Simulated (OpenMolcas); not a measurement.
**At⁶⁺: RASSCF and RASPT2 terms and fine-structure levels**

Aim: the low terms and levels of At⁶⁺, with their order and spacing, then second-order correlation under several settings.

Method: state-averaged RASSCF and RASPT2, spin-orbit coupling by RASSI with atomic mean-field integrals. Code: OpenMolcas 26.06.

## Step 1: What is computed

```
Species                           : At⁶⁺ (astatine, Z = 85, 79 electrons)
Basis                             : ANO-R2 [8s7p5d3f1g], 84 functions
Scalar Hamiltonian                : X2C, finite nucleus
Inactive shells                   : 1s 2s 2p 3s 3p 3d 4s 4p 4d 4f 5s 5p 5d
Active space                      : 1 electron in 9 orbitals (RAS2 6s 6p; RAS3 6d, at most 1 electrons)
Some configurations of this space : 6p, 6s
Orbitals                          : optimised for the ground-state spin in each parity, averaged over the low roots
```

The outer shells:

6p
```
6p [↑ ][  ][  ]
```

6s
```
6s [↑ ]
```

The work runs as a chain of OpenMolcas steps in one folder; each step below is one input file. Labels, J, g values, rates, χT and fits are worked out afterwards by a script from the matrices that RASSI stores.

## Step 2: One- and two-electron integrals

Input file a.inp:

```
&GATEWAY
Coord
1

At 0.0 0.0 0.0
Basis=ANO-R2
Group=XYZ
NoMove
AngMom=0.0 0.0 0.0
AMFI
&SEWARD
```

Command:

```sh
> OMP_NUM_THREADS=1 MOLCAS_MEM=2252 MOLCAS_PROJECT=a pymolcas a.inp > a.log
```

The log of the run:

```text
Basis set label: AT.ANO-R...8S7P5D3F1G.

      Electronic valence basis set:
      ------------------
      Associated Effective Charge  85.000000 au
      Associated Actual Charge     85.000000 au
      Nuclear Model: Finite nucleus - Gaussian distribution
        Gaussian exponent, Xi/bohr**(-2):  1.36903E+08

      Shell  nPrim  nBasis  Cartesian Spherical Contaminant
         s      25       8        X
         p      22       7        X
         d      14       5                 X
         f       9       3                 X
         g       6       1                 X
                  Relativistic X2C integrals
                  Atomic mean-field integrals
```

## Step 3: Start orbitals from a smaller active space

Input file a.inp:

```
&RASSCF
FileOrb=start.orb
Symmetry=1
Spin=2
nActEl=1 0 0
Inactive=20 19
Ras2=1 3
CIRoot=1 1 1
SDav=1
CIMx=300
Iter=120 100
PrWF=0.3
OrbListing=Nothing
MaxOrb=0
Atom
>>> COPY $Project.JobIph JOBPRE
```

Its output is not shown; its orbitals start the next step.

## Step 4: Reference wave functions, doublets of even parity, 1 root

Input file a.inp:

```
&RASSCF
FileOrb=start.orb
Symmetry=1
Spin=2
nActEl=1 0 1
Inactive=20 19
Ras2=1 3
Ras3=5 0
CIRoot=1 1 1
SDav=6
CIMx=300
Iter=120 100
PrWF=0.3
OrbListing=Nothing
MaxOrb=0
Thrs=2.0e-7 1.0e-1 5.0e-4
Atom
>>> COPY $Project.JobIph JOB001
```

The log of the run:

```text
Wave function specifications:
      -----------------------------

      Number of closed shell electrons          78
      Number of electrons in active shells       1
      Max number of holes in RAS1 space          0
      Max nr of electrons in RAS3 space          1
      Number of inactive orbitals               39
      Number of active orbitals                  9
      Number of secondary orbitals              36
      Spin quantum number                      0.5
      State symmetry                             1
Orbital specifications:
      -----------------------

      Symmetry species                           1   2
                                                ag  au
      Frozen orbitals                            0   0
      Inactive orbitals                         20  19
      Active orbitals                            6   3
      RAS1 orbitals                              0   0
      RAS2 orbitals                              1   3
      RAS3 orbitals                              5   0
      Secondary orbitals                        16  20
      Deleted orbitals                           0   0
      Number of basis functions                 42  42
      Number of CSFs                             6
      Number of root(s) required                 1
      Iter CI   SX   CI       RASSCF       Energy    max ROT     max BLB   max BLB  Level Ln srch  Step   QN
          iter iter root      energy       change     param      element    value   shift minimum  type update
 Nr of preliminary CI iterations:   1
 ###############################################################################
 ###############################################################################
 ###                                                                         ###
 ###                                                                         ###
 ###    WARNING: Problems in orbital optimization.                           ###
 ###                                                                         ###
 ###                                                                         ###
 ###############################################################################
 ###############################################################################
  Warning: In symmetry  1, orbital p=  22 has diagonal density matrix element D(p,p) close to zero. D(p,p)=  4.241498E-26
  Warning: In symmetry  1, orbital p=  23 has diagonal density matrix element D(p,p) close to zero. D(p,p)=  1.456798E-24
        ...
  Warning: In symmetry  2, orbital p=  20 has diagonal density matrix element D(p,p) close to zero. D(p,p)=  0.000000E+00
  Warning: In symmetry  2, orbital p=  21 has diagonal density matrix element D(p,p) close to zero. D(p,p)=  0.000000E+00
  Warning: In symmetry  2, orbital p=  22 has diagonal density matrix element D(p,p) close to zero. D(p,p)=  0.000000E+00
        4   1    1    1  -859.74715333   -1.82E-11   0.00E+00   10  33 2 -2.17E-08   0.50   0.00    SX    NO
      Convergence after  4 iterations
        5   1    1    1  -859.74715333    1.09E-11   0.00E+00   10  33 2 -2.17E-08   0.50   0.00    SX    NO
      Natural orbitals and occupation numbers for root  1
      sym 1:   1.000000   0.000000   0.000000   0.000000   0.000000   0.000000
      sym 2:   0.000000   0.000000   0.000000
::    RASSCF root number  1 Total energy: -22859.74715333
```

The warning on the orbital optimisation comes with active orbitals that are nearly full or empty in all roots, whose rotations are then almost redundant.

## Step 5: RASSCF: doublets of odd parity, 3 roots

Input file a.inp:

```
&RASSCF
FileOrb=start.orb
Symmetry=2
Spin=2
nActEl=1 0 1
Inactive=20 19
Ras2=1 3
Ras3=5 0
CIRoot=3 3 1
SDav=3
CIMx=300
Iter=120 100
PrWF=0.3
OrbListing=Nothing
MaxOrb=0
Thrs=2.0e-7 1.0e-1 5.0e-4
Atom
>>> COPY $Project.JobIph JOB002
```

The log of the run:

```text
Wave function specifications:
      -----------------------------

      Number of closed shell electrons          78
      Number of electrons in active shells       1
      Max number of holes in RAS1 space          0
      Max nr of electrons in RAS3 space          1
      Number of inactive orbitals               39
      Number of active orbitals                  9
      Number of secondary orbitals              36
      Spin quantum number                      0.5
      State symmetry                             2
Orbital specifications:
      -----------------------

      Symmetry species                           1   2
                                                ag  au
      Frozen orbitals                            0   0
      Inactive orbitals                         20  19
      Active orbitals                            6   3
      RAS1 orbitals                              0   0
      RAS2 orbitals                              1   3
      RAS3 orbitals                              5   0
      Secondary orbitals                        16  20
      Deleted orbitals                           0   0
      Number of basis functions                 42  42
      Number of CSFs                             3
      Number of root(s) required                 3
      Iter CI   SX   CI       RASSCF       Energy    max ROT     max BLB   max BLB  Level Ln srch  Step   QN
          iter iter root      energy       change     param      element    value   shift minimum  type update
 Nr of preliminary CI iterations:   1
 ###############################################################################
 ###############################################################################
 ###                                                                         ###
 ###                                                                         ###
 ###    WARNING: Problems in orbital optimization.                           ###
 ###                                                                         ###
 ###                                                                         ###
 ###############################################################################
 ###############################################################################
  Warning: In symmetry  1, orbital p=  21 has diagonal density matrix element D(p,p) close to zero. D(p,p)=  0.000000E+00
  Warning: In symmetry  1, orbital p=  22 has diagonal density matrix element D(p,p) close to zero. D(p,p)=  0.000000E+00
        ...
  Warning: In symmetry  1, orbital p=  24 has diagonal density matrix element D(p,p) close to zero. D(p,p)=  0.000000E+00
  Warning: In symmetry  1, orbital p=  25 has diagonal density matrix element D(p,p) close to zero. D(p,p)=  0.000000E+00
  Warning: In symmetry  1, orbital p=  26 has diagonal density matrix element D(p,p) close to zero. D(p,p)=  0.000000E+00
        4   1    2    0  -859.11801531    1.82E-11  -7.44E-09   16  25 1 -5.46E-08   0.50   0.00    SX    NO
      Convergence after  4 iterations
        5   1    2    0  -859.11801531   -3.27E-11  -7.44E-09   16  32 1 -2.10E-08   0.50   0.00    SX    NO
      Natural orbitals and occupation numbers for root  1
      sym 1:   0.000000   0.000000   0.000000   0.000000   0.000000   0.000000
      sym 2:   1.000000  -0.000000   0.000000
      Natural orbitals and occupation numbers for root  2
      sym 1:   0.000000   0.000000   0.000000   0.000000   0.000000   0.000000
      sym 2:  -0.000000   1.000000   0.000000
      Natural orbitals and occupation numbers for root  3
      sym 1:   0.000000   0.000000   0.000000   0.000000   0.000000   0.000000
      sym 2:   0.000000   0.000000   1.000000
::    RASSCF root number  1 Total energy: -22859.11801531
::    RASSCF root number  2 Total energy: -22859.11801531
::    RASSCF root number  3 Total energy: -22859.11801531
```

The warning on the orbital optimisation comes with active orbitals that are nearly full or empty in all roots, whose rotations are then almost redundant.

## Step 6: RASSI: spin-orbit coupling between the states

Input file a.inp:

```
&RASSI
NrOfJobIphs=2 1 3
1
1 2 3
IphNames
JOB001
JOB002
EJob
SpinOrbit
DIPRint=1.0
SOCoupling=1000.0
Subsets=2
MEES
Property=10
'ANGMOM' 1 'ANGMOM' 2 'ANGMOM' 3 'MLTPL  1' 1 'MLTPL  1' 2 'MLTPL  1' 3
'AMFI' 1 'AMFI' 2 'AMFI' 3 'MLTPL  2' 6
SOProperty=3
'ANGMOM' 1 'ANGMOM' 2 'ANGMOM' 3
```

The log of the run:

```text
SPIN-FREE ENERGIES:
  (Shifted by EMIN (a.u.) =     -22859.7471533265)

 SF State       Relative EMIN(au)   Rel lowest level(eV)    D:o, cm**(-1)      L_eff

     1             0.0000000000        0.0000000000              0.0000         0.0
     2             0.6291380147       17.1197175214         138079.8339         1.0
     3             0.6291380147       17.1197175214         138079.8339         1.0
     4             0.6291380147       17.1197175214         138079.8339         1.0
     Dipole printing threshold changed to   1.00000000E+00

++ Dipole transition strengths (spin-free states):
   -----------------------------------------------
     for osc. strength at least  1.00000000E+00

  ( Max oscillator strength is only   0.47034785212529084      )
--
Eigenvalues of complex Hamiltonian:
   -----------------------------------
  (Shifted by EMIN (a.u.) =     -22859.7471533265)

 SO State       Relative EMIN(au)   Rel lowest level(eV)    D:o, cm**(-1)     J-value

     1             0.0000000000        0.0000000000              0.0000         0.4
     2             0.0000000000        0.0000000000              0.0000         0.4
     3             0.5168460335       14.0640970484         113434.5927         0.4
     4             0.5168460335       14.0640970484         113434.5927         0.4
     5             0.6852840054       18.6475277578         150402.4545         1.4
     6             0.6852840054       18.6475277578         150402.4545         1.4
     7             0.6852840054       18.6475277578         150402.4545         0.8
     8             0.6852840054       18.6475277578         150402.4545         0.8
Weights of the five most important spin-orbit-free states for each spin-orbit state.

 SO State  Total energy (au)           Spin-free states, spin, and weights
 -------------------------------------------------------------------------------------------------------
    1         0.000000       1 0.5  1.0000    4 0.5  0.0000    3 0.5  0.0000    2 0.5  0.0000
    2         0.000000       1 0.5  1.0000    4 0.5  0.0000    3 0.5  0.0000    2 0.5  0.0000
    3         0.516846       3 0.5  0.3333    2 0.5  0.3333    4 0.5  0.3333    1 0.5  0.0000
    4         0.516846       3 0.5  0.3333    2 0.5  0.3333    4 0.5  0.3333    1 0.5  0.0000
    5         0.685284       4 0.5  0.6667    3 0.5  0.1667    2 0.5  0.1667    1 0.5  0.0000
    6         0.685284       4 0.5  0.6667    3 0.5  0.1667    2 0.5  0.1667    1 0.5  0.0000
    7         0.685284       3 0.5  0.5000    2 0.5  0.5000    4 0.5  0.0000    1 0.5  0.0000
    8         0.685284       3 0.5  0.5000    2 0.5  0.5000    4 0.5  0.0000    1 0.5  0.0000
 -------------------------------------------------------------------------------------------------------
```

Time for these steps: 15 s (1 thread, shared host).

The roots that group into whole terms:

```csv
configuration,term,E (cm-1)
6s,2S,0.0
6p,2P*,138080
```

Fine-structure levels, from the RASSI matrices grouped by J:

| Configuration | Term | J | E (cm-1) | g | Leading % |
| --- | --- | --- | --- | --- | --- |
| 6s | 2S | 1/2 | 0.0 | 2.002 | 100 |
| 6p | 2P* | 1/2 | 113435 | 0.666 | 100 |
| 6p | 2P* | 3/2 | 150402 | 1.334 | 100 |

## Step 7: CASPT2: IPEA 0.1, imaginary shift 0.1 (closed shells correlated: none)

Input file a.inp:

```
>>> COPY JOB001 $Project.JobIph
&CASPT2
Multistate=1 1
Frozen=20 19
IPEA=0.1
Imaginary=0.1
MaxIter=60
WThr=0.0 0.3 0.05
PrWF=0.5
NoMix
>>> COPY JOB002 $Project.JobIph
&CASPT2
Multistate=3 1 2 3
Frozen=20 19
IPEA=0.1
Imaginary=0.1
MaxIter=60
WThr=0.0 0.3 0.05
PrWF=0.5
NoMix
```

The log of the run:

```text
Orbital specifications:
      -----------------------

      Symmetry species                           1   2
                                                ag  au
      Frozen orbitals                           20  19
      Inactive orbitals                          0   0
      Active orbitals                            6   3
      Secondary orbitals                        16  20
      Deleted orbitals                           0   0
      Number of basis functions                 42  42
Type of calculation                        SS-CASPT2
      Fock operator                              state-specific
      IPEA shift                                 0.10
      Real shift                                 0.00
      Imaginary shift                            0.10
      The input orbitals will be transformed to quasi-canonical
Reference energy:      -22859.7471533265
      E2 (Non-variational):      -0.0000000000
      Shift correction:          -0.0000000000
      E2 (Variational):          -0.0000000000
      Total energy:          -22859.7471533265
      Residual norm:              0.0000000000
      Reference weight:           1.00000
      Contributions to the CASPT2 correlation energy
      Active & Virtual Only:         -0.0000000000
      One Inactive Excited:           0.0000000000
      Two Inactive Excited:           0.0000000000
::    CASPT2 Root  1     Total energy: -22859.74715333
Orbital specifications:
      -----------------------

      Symmetry species                           1   2
                                                ag  au
      Frozen orbitals                           20  19
      Inactive orbitals                          0   0
      Active orbitals                            6   3
      Secondary orbitals                        16  20
      Deleted orbitals                           0   0
      Number of basis functions                 42  42
Type of calculation                        MS-CASPT2
      Fock operator                              state-specific
      IPEA shift                                 0.10
      Real shift                                 0.00
      Imaginary shift                            0.10
      The input orbitals will be transformed to quasi-canonical
Reference energy:      -22859.1180153118
      E2 (Non-variational):      -0.0000000000
      Shift correction:          -0.0000000000
      E2 (Variational):          -0.0000000000
      Total energy:          -22859.1180153118
      Residual norm:              0.0000000000
      Reference weight:           1.00000
      Contributions to the CASPT2 correlation energy
      Active & Virtual Only:         -0.0000000000
      One Inactive Excited:           0.0000000000
      Two Inactive Excited:           0.0000000000
Reference energy:      -22859.1180153118
      E2 (Non-variational):      -0.0000000000
      Shift correction:          -0.0000000000
      E2 (Variational):          -0.0000000000
      Total energy:          -22859.1180153118
      Residual norm:              0.0000000000
      Reference weight:           1.00000
      Contributions to the CASPT2 correlation energy
      Active & Virtual Only:         -0.0000000000
      One Inactive Excited:           0.0000000000
      Two Inactive Excited:           0.0000000000
::    CASPT2 Root  1     Total energy: -22859.11801531
::    CASPT2 Root  2     Total energy: -22859.11801531
::    CASPT2 Root  3     Total energy: -22859.11801531
::    MS-CASPT2 Root  1     Total energy: -22859.11801531
::    MS-CASPT2 Root  2     Total energy: -22859.11801531
::    MS-CASPT2 Root  3     Total energy: -22859.11801531
```

Time for this run: 1.7 s (1 thread, shared host).

SS-RASPT2: lowest energy less the reference's lowest, 0.0000 hartree; reference weights 1.000. These are the single-state energies of the run (the lines without MS-).

Levels with spin-orbit coupling, from the RASSI matrix with the averaged CASPT2 term energies on its diagonal:

| Configuration | Term | J | E (cm-1) | g | Leading % |
| --- | --- | --- | --- | --- | --- |
| 6s | 2S | 1/2 | 0.0 | 2.002 | 100 |
| 6p | 2P* | 1/2 | 113430 | 0.666 | 100 |
| 6p | 2P* | 3/2 | 150400 | 1.334 | 100 |

(Part 1 of 2 ends here.)

Run times: 4 timed runs behind this took 1.7 to 15 s of wall time each, on one thread (processor not recorded).
